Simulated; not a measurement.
# Ga3Cu (Pm-3m) in the unnamed code: convergence with ecutfock ratio

Aim: find how far ecutfock ratio must go before the results for Ga3Cu settle, at HSE06. This setting moves, with any that are tied to it; all else stays.

All numbers are computed with the unnamed code; they aren't measurements. Logs are shortened: lines on timing, memory, paths and dates and some standing lists are left out, and cuts for length are marked.

## Step 1: The structure

Symmetry: Pm-3m, No. 221, cubic system. Conventional cell: a = 4.035 Å, b = 4.035 Å, c = 4.035 Å, α = 90.00°, β = 90.00°, γ = 90.00°. Ga (site symmetry 4/mmm) has 8 Ga at 2.85 Å and 4 Cu at 2.85 Å as nearest neighbours. Cu (site symmetry m-3m) is surrounded by 12 Ga at 2.85 Å.

The cell comes from a database or a generator and needn't be the stable form of this composition.

## Step 2: With ecutfock ratio 1

The input, input.yaml:

```yaml
crystal:
  lattice:
    - [4.035333, 0.0, 0.0]
    - [0.0, 4.035333, 0.0]
    - [0.0, 0.0, 4.035333]
  atoms:
    - { symbol: Ga, position: [0.5, 0.5, 0.0] }
    - { symbol: Ga, position: [0.5, 0.0, 0.5] }
    - { symbol: Ga, position: [0.0, 0.5, 0.5] }
    - { symbol: Cu, position: [0.0, 0.0, 0.0] }
hamiltonian:
  xc: hse06
  pseudopotentials: { kind: paw }
kpoints:
  mp_grid: { grid: [4, 4, 4] }
scf:
  occupations: { method: gaussian, width: 0.05 }
  exx: { ecutfock_ratio: 1 }
output:
  forces: true
  stress: true
  eigenvalues: true
```

Potentials or basis: unnamed-code PAW.

On the command line:

```sh
dft run input.yaml --threads 2 --pin off --max-ram 5632MiB --backend cpu --events-out ev --progress --plain --runs-dir out
```

What it wrote:

```text
Warning: output.stress: scf.convergence.dr2_threshold = 1e-7 eV (the SCF's general default) is looser than the 4e-10 eV advised for a printed stress (1e-10 eV for each atom of the cell: 4). What an SCF threshold leaves in a stress goes as its square root, and in the free energy as the threshold itself, and one threshold admits the most on a small cell: of the crystals measured, under no hybrid functional and no lock of the moments, on runs that ended without the residual-converged pass, on stresses that held no estimate of that error, the worst erred by over 100 MPa in a component at 1e-7 eV an atom and by under 5 at 1e-10. Set scf.convergence.dr2_threshold to 4e-10 eV or tighter. The threshold is an SCF's pass mark: one that does not reach it within its budget of iterations ends unconverged, or closes short of it on a stop that the run arms, and scf.convergence.dr2_threshold's page says what that costs each kind of run
Warning: output.stress: scf.exx.energy_threshold = 1e-6 eV is looser than the 4e-8 eV advised for a stress under a hybrid functional (1e-8 eV for each atom of the cell: 4). Every SCF of the exchange loop can meet its threshold on dr2 while the loop round them stops early: no threshold on dr2 bounds what that leaves in the stress. Set scf.exx.energy_threshold to 4e-8 eV or tighter. The threshold is the loop's pass mark: a loop that does not reach it within its budget of cycles ends unconverged, and scf.exx.energy_threshold's page has the law
settings of this run that can trade accuracy for cost: scf.exx.ecutfock_ratio: 1 (norm-conserving) | under the files' recommended ratio and basis.ecutrho_ratio (paw). Do not mix this run's numbers with those of runs without the same settings; the input reference describes each key
Warning: RAYON_NUM_THREADS=2 ignored (pool sized by the plan → 2); use --threads N
Engine: dft, x86_64-unknown-linux-gnu
Pseudopotentials: kind: paw
Pseudopotential: Ga, paw, valence charge 13, recommended cutoff 420 eV (normal), Ga.paw
Pseudopotential: Cu, paw, valence charge 19, recommended cutoff 420 eV (normal), Cu.paw
Functional definition: HSE06
  parameter a = 0.25
  parameter omega = 0.11/bohr
  exchange = pbe_x - a*pbe_x_sr(omega) + a*exact_x_sr(omega)
  correlation = pbe_c
Crystal: 4 atoms, lattice volume = 65.711 Å³
Basis set: ecut = 420 eV, 1309 PW (Γ), exchange–correlation on 54×54×54 points (8 copies of the dense FFT grid, shifted against one another)
Bands: 35, of which v1, the nominal top of the filled ones, is band 29 counted from 1 (28 counted from 0)
Symmetry: 48 space group operations
Space group: Pm-3m (ITA 221), of the structure as read, at distance tolerance 4.0e-5 Å
k-points: 10 of 64
Non-local potential: Ga, projectors of the file, l = 0: 2, l = 1: 2, l = 2: 3, l = 3: 1
Non-local potential: Cu, projectors of the file, l = 0: 3, l = 1: 2, l = 2: 3, l = 3: 1
PAW form: soft (Blöchl's): semilocal exchange-correlation on the pseudo side does not see the compensation charge
PAW frozen core: Ga, regenerated for the run's functional, and the local potential with it (the file was generated under x = pbe(κ = 0.804, μ = 0.2195149727645171), c = pbe(β = 0.06672455060314922))
PAW frozen core: Cu, regenerated for the run's functional, and the local potential with it (the file was generated under x = pbe(κ = 0.804, μ = 0.2195149727645171), c = pbe(β = 0.06672455060314922))
PAW one-centre angular grid: Ga, 590 points (default); XC on 64 Gauss nodes
PAW one-centre angular grid: Cu, 590 points (default); XC on 64 Gauss nodes
Initial density: superposition of atomic densities (neutral atoms: chi_scale 0, normalization atom), corrected by the library's trained network
Initial wavefunctions: pseudopotential atomic-orbital guess
Functional: x = pbe(κ = 0.804, μ = 0.2195149727645171), c = pbe(β = 0.06672455060314922), warm-up for x = pbe(κ = 0.804, μ = 0.2195149727645171) + 0.25 (exact − pbe) at short range (hse, ω = 0.20786987370883472 Å⁻¹), c = pbe(β = 0.06672455060314922); HSE06 as pw.x's `hse` composes it (authors' and Libxc's form: `xc: wpbeh`)
SCF iter   1: F=—  HF=-17973.989324 eV  |F-HF|=—  |Δ(HF+E_count)|=         —  Δρ=3.86e-3  dr2=8.07e-3  ethr=1.77e-3  ⟨swp⟩=5.7  Hψ=1362  notcnv=0
preconditioner: auto → none  [insulator: Δε(μ)=0.903 eV  Ē_g=14.397 eV  σ=0.050 eV  W_gap=0.94  n_scr=18 (ndim 8)  ℏωp=32.4 eV  f_vac=0.000  D(μ)=1.74/eV (n_scr^D=6)]
SCF iter   2: F=—  HF=-17973.987490 eV  |F-HF|=—  |Δ(HF+E_count)|=   1.83e-3  Δρ=1.83e-3  dr2=1.00e-3  ethr=1.39e-5  ⟨swp⟩=3.0  Hψ=708  notcnv=0
[... 35 lines left out ...]
  Residual-converged pass: ⟨swp⟩=3.0  Hψ=717  notcnv=0  max |occ|·‖R‖ = 2.4e-6 eV (tolerance 2.4e-6 eV)  dr2=2.11e-9  dr2_onsite=4.52e-9  max |Δocc| = 3.7e-12
hybrid outer 2: dexx = +1.207e-6 eV, tail = 9.25e-8 eV, Δε = 6.02e-3 eV (about 2.15e-4 eV left of the loop's levels)
Exchange kernel: α = 0.2500, screened, ω = 0.2079 Å⁻¹, Wigner–Seitz truncation, v(0) = 1035.5935 eV·Å³, q-mesh 4×4×4, nearest image of the exchange supercell L = 16.14 Å, pair-density grid 18×18×18, without the augmentation charges, whose exchange is taken in its separable form by FFT convolution over the k-point mesh (sized by the pseudopotential files, 27×27×27 at the most), smooth part of the exact exchange by density-matrix convolution
Frozen-core exchange: fock
SCF iter   1: F=—  HF=-17974.129765 eV  |F-HF|=—  |Δ(HF+E_count)|=         —  Δρ=6.22e-6  dr2=2.05e-8  ethr=7.97e-10  ⟨swp⟩=4.0  Hψ=762  notcnv=0
preconditioner: auto → none  [insulator: Δε(μ)=0.795 eV  Ē_g=17.014 eV  σ=0.050 eV  W_gap=0.84  n_scr=18 (ndim 8)  ℏωp=32.4 eV  f_vac=0.000  D(μ)=1.45/eV (n_scr^D=6)]
SCF iter   2: F=-17974.129765 eV  HF=-17974.129765 eV  |F-HF|=9.20e-10  |Δ(HF+E_count)|=   8.70e-9  Δρ=1.25e-6  dr2=6.41e-10  ethr=3.46e-11  ⟨swp⟩=3.3  Hψ=877  notcnv=0
SCF 4 converged in 2 iterations: F = -17974.129765 eV  dr2 = 6.41e-10
  Residual-converged pass: ⟨swp⟩=3.0  Hψ=704  notcnv=0  max |occ|·‖R‖ = 2.3e-6 eV (tolerance 2.4e-6 eV)  dr2=6.42e-10  dr2_onsite=8.10e-10  max |Δocc| = 8.4e-13
hybrid outer 3: dexx = +1.071e-9 eV, tail = 2.98e-9 eV, Δε = 3.05e-4 eV (about 1.06e-4 eV left of the loop's levels), ΔF = 3.50e-29 eV/Å (tail inf)
hybrid SCF converged: 3 outer / 15 inner (+8 warm-up), last move |dexx| = 1.07e-9 eV, tail = 2.98e-9 eV
Stability not checked: this state was not tested for a lower state beside it, because the functional holds exact exchange (a hybrid, or Hartree-Fock), whose exchange loop this test does not read (fock_operator; see scf.lower_state_search)
Free energy (F): -17974.129765 eV
Frozen-core exchange: fock
Harris-Foulkes:  -17974.129765 eV  (|F-HF|=9.20e-10)
Internal energy: -17974.127958 eV  (E = F + TS)
E sigma→0 (E₀):  -17974.128861 eV
Entropy (-TS):   -0.001807 eV (-0.452 meV/atom)
Fermi energy:    12.027857 eV
--- Per-component energies (eV) ---
  E_band       = -643.293621
  E_kinetic    = 643.788284
  E_local      = -9948.448556  (includes V_loc(G=0)·N_el)
  E_nonlocal   = 1676.538102
  E_hartree    = 4577.343821
  E_xc         = -238.600492
  E_vxc        = -230.915006  (∫ρ·V_xc dr)
  E_exx        = -252.216639  (= α·E_x^exact, valence–valence)
  E_paw        = -7444.399893  (= ΣΔE_a)
  E_vpaw       = -1434.508218  (= ΣTr[D̂ρ^β])
  E_aug_tail   = -0.000216  (compensation charges beyond the density's cutoff)
  E_ewald      = -6988.243842
  E_core_change = 0.111472  (= ΣΔE_core)
  E_smearing   = -0.001807  (= −TS)
  E_closure    = 0.000002  (closes the sum)
  Σ components = -17974.129765   (vs F -17974.129765, Δ=-3.64e-12)
--- Forces (eV/Å), atoms counted from 1 ---
  atom   1  Ga    -0.00000000    -0.00000000    -0.00000000
  atom   2  Ga     0.00000000    -0.00000000     0.00000000
  atom   3  Ga    -0.00000000     0.00000000     0.00000000
  atom   4  Cu     0.00000000    -0.00000000     0.00000000
  max |Σ_I F_I| component: 3.21e-29 eV/Å
--- Stress (GPa, compression-positive) ---
        0.763543      -0.000000       0.000000
        0.000000       0.763543       0.000000
        0.000000       0.000000       0.763543
  P = ⅓ Tr σ = 0.7635 GPa (7.635 kbar)
--- Band table (eV; the first three rows and the last of 10) ---
  k-point 0: bands = ["-106.9328", "-62.7720", "-62.7720", "-62.7720", "-6.5569", "-6.5374", "-6.5374", "-6.5374", "-6.3908", "-6.3908", "-6.2358", "-6.2358", "-6.2358", "-6.1731", "-6.1731", "-6.0763", "-6.0576", "-6.0576", "-6.0576", "-1.1484", "6.6118", "6.6118", "7.3393", "7.3393", "7.3393", "9.0037", "9.0037", "9.0037", "10.7323", "10.7323", "12.8965", "18.0120", "18.0120", "18.0120", "19.5495"]
  k-point 1: bands = ["-106.9327", "-62.7720", "-62.7720", "-62.7719", "-6.5251", "-6.5051", "-6.4777", "-6.4777", "-6.3792", "-6.3467", "-6.2472", "-6.2399", "-6.2399", "-6.2121", "-6.1722", "-6.1308", "-6.1308", "-6.1093", "-6.0574", "-0.5063", "4.7340", "6.7550", "7.1004", "7.1004", "7.3437", "7.4637", "9.9901", "9.9901", "10.8375", "12.4394", "15.7160", "15.7160", "16.0517", "16.3079", "16.9204"]
  k-point 2: bands = ["-106.9327", "-62.7720", "-62.7720", "-62.7717", "-6.5117", "-6.4350", "-6.3558", "-6.3479", "-6.3479", "-6.3016", "-6.3016", "-6.2819", "-6.2803", "-6.2598", "-6.2164", "-6.2164", "-6.1800", "-6.1558", "-6.0573", "1.0289", "2.0162", "6.9105", "6.9434", "6.9434", "7.3480", "7.4444", "11.0010", "12.0637", "12.0637", "12.7263", "12.7263", "14.0926", "14.1407", "14.7098", "20.9453"]
  k-point 9: bands = ["-106.9328", "-62.7715", "-62.7715", "-62.7715", "-6.4567", "-6.4567", "-6.4567", "-6.4418", "-6.3773", "-6.3773", "-6.3773", "-6.2282", "-6.2282", "-6.2282", "-6.1916", "-6.1916", "-6.0819", "-6.0819", "-6.0819", "5.1626", "5.1626", "5.1626", "6.3596", "7.4463", "7.4463", "7.5590", "7.5590", "7.5590", "8.5955", "8.5955", "8.5955", "10.6790", "23.8509", "23.8509", "24.1929"]
settings of this run that can trade accuracy for cost: scf.exx.ecutfock_ratio: 1 (norm-conserving) | under the files' recommended ratio and basis.ecutrho_ratio (paw). Do not mix this run's numbers with those of runs without the same settings; the input reference describes each key
```

Wall time 25 s (2 threads of Intel Xeon Platinum 8488C (Sapphire Rapids), shared host); peak memory 0.89 GiB.

What came out:

```yaml
Free_energy: -17974.1298 eV
Pressure: 0.8 GPa
Band_gap_on_the_k_mesh: none (metal or under the smearing width)
```

## Step 3: With ecutfock ratio 2

input.yaml: that of step 2 with these lines changed.

```diff
@@ -17,3 +17,3 @@
   occupations: { method: gaussian, width: 0.05 }
-  exx: { ecutfock_ratio: 1 }
+  exx: { ecutfock_ratio: 2 }
 output:
```

Potentials or basis: unnamed-code PAW.

On the command line:

```sh
dft run input.yaml --threads 2 --pin off --max-ram 5632MiB --backend cpu --events-out ev --progress --plain --runs-dir out
```

Run time: 26 s. Hardware: 2 threads of Intel Xeon Platinum 8488C (Sapphire Rapids), shared host; peak memory 1 GiB.

What came out:

* Free energy: -17974.2555 eV
* Pressure: 0.8 GPa
* Band gap on the k mesh: none (metal or under the smearing width)

## Step 4: With ecutfock ratio 3

input.yaml: that of step 3 with these lines changed.

```diff
@@ -17,3 +17,3 @@
   occupations: { method: gaussian, width: 0.05 }
-  exx: { ecutfock_ratio: 2 }
+  exx: { ecutfock_ratio: 3 }
 output:
```

On the command line:

```sh
dft run input.yaml --threads 2 --pin off --max-ram 5632MiB --backend cpu --events-out ev --progress --plain --runs-dir out
```

Run time: 28 s. Hardware: 2 threads of Intel Xeon Platinum 8488C (Sapphire Rapids), shared host; peak memory 1.2 GiB.

Results (log left out):

```
Free energy            : -17974.2563 eV
Pressure               : 0.8 GPa
Band gap on the k mesh : none (metal or under the smearing width)
```

## Step 5: With ecutfock ratio 4

input.yaml: that of step 4 with these lines changed.

```diff
@@ -17,3 +17,3 @@
   occupations: { method: gaussian, width: 0.05 }
-  exx: { ecutfock_ratio: 3 }
+  exx: { ecutfock_ratio: 4 }
 output:
```

On the command line:

```sh
dft run input.yaml --threads 2 --pin off --max-ram 5632MiB --backend cpu --events-out ev --progress --plain --runs-dir out
```

It took 29 s on 2 threads of Intel Xeon Platinum 8488C (Sapphire Rapids), shared host; peak memory 1.2 GiB.

The run converged. Its results:

```
Free energy            : -17974.2563 eV
Pressure               : 0.8 GPa
Band gap on the k mesh : none (metal or under the smearing width)
```

## Step 6: Result

```tsv
ecutfock ratio	energy less the tightest run, at zero smearing (meV/atom)	SCF cycles	CPU time (s)	peak memory (GiB)
1	31.62	23	45	0.89
2	0.18	22	49	1
3	0.00	22	53	1.2
4	0.00	22	55	1.2
```

Against the tightest run, the energy stays within 1 meV/atom from 2 on. The tightest run that finished is the yardstick and may itself not be fully converged.

Caveats: all runs use coarse meshes; the PAW data sets come from PBE, with cores solved anew for the run's functional, which leaves a small shift of forces and pressure; the thresholds are loose for stress.
